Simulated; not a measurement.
Predict the output of the script below (the Python package of the program (0.2.0)).

`cs2yagf6.py`:
```python
from dataclasses import dataclass

import dft


@dataclass(frozen=True)
class Settings:
    smearing: str = "Fixed"
    xc: str = "pbe"


opts = Settings()

lattice = dft.Lattice.of(
    [0.0, 4.705073, 4.705073],
    [4.705073, 0.0, 4.705073],
    [4.705073, 4.705073, 0.0],
)
sites = [
    ("Cs", [0.75, 0.75, 0.75]),
    ("Cs", [0.25, 0.25, 0.25]),
    ("Y", [0.5, 0.5, 0.5]),
    ("Ag", [0.0, 0.0, 0.0]),
    ("F", [0.733266, 0.266734, 0.266734]),
    ("F", [0.266734, 0.266734, 0.733266]),
    ("F", [0.266734, 0.733266, 0.733266]),
    ("F", [0.266734, 0.733266, 0.266734]),
    ("F", [0.733266, 0.266734, 0.733266]),
    ("F", [0.733266, 0.733266, 0.266734]),
]
crystal = dft.Crystal(lattice=lattice)
for symbol, position in sites:
    crystal = crystal.atom(symbol, position)

setup = crystal.calculation()
setup = setup.occupations(opts.smearing).kpoints(3)
setup = setup.functional(opts.xc)
session = setup.session()
print("features:", ", ".join(session.active_features))
print("SCF threshold (eV):", session.dr2_threshold)
planned = session.plan(dry_run=True)
told = planned.describe()
for name in ("ecut_ev", "ecutrho_ev", "n_bands", "nominal_top_band", "n_pw_range", "fft_dense", "fft_smooth", "n_sym_ops", "cell_volume_ang3"):
    print(f"{name:18s} {told[name]}")
print("irreducible k-points and weights")
for k, weight in zip(told.kpoints_frac, told.kweights):
    print(f"  {k[0]:8.4f} {k[1]:8.4f} {k[2]:8.4f}  {weight:.5f}")
```

```console
$ python cs2yagf6.py
DeckWarning: basis.ecutwfc = 420 eV, auto-derived from the records' recommended cutoffs: set by Cs (normal level)
features: AnyPaw, Paw, PbeFamilyXc, StepOccupations
SCF threshold (eV): 1e-07
ecut_ev            420.0
ecutrho_ev         1680.0
n_bands            55
nominal_top_band   45
n_pw_range         [4015, 4087]
fft_dense          [45, 45, 45]
fft_smooth         [45, 45, 45]
n_sym_ops          48
cell_volume_ang3   208.3191014173884
irreducible k-points and weights
    0.0000   0.0000   0.0000  0.03704
    0.0000   0.0000   0.3333  0.29630
    0.0000   0.3333   0.3333  0.22222
    0.0000   0.3333  -0.3333  0.44444
```
(Warnings from the package without file and line.)

The structure comes from a database and needn't be a stable phase.

Timing: the run behind this (10 atoms in its input) took 1 s of wall time on one thread of Intel Xeon 6975P-C (Granite Rapids). The host was shared, so the time is rough. The program was a development build.
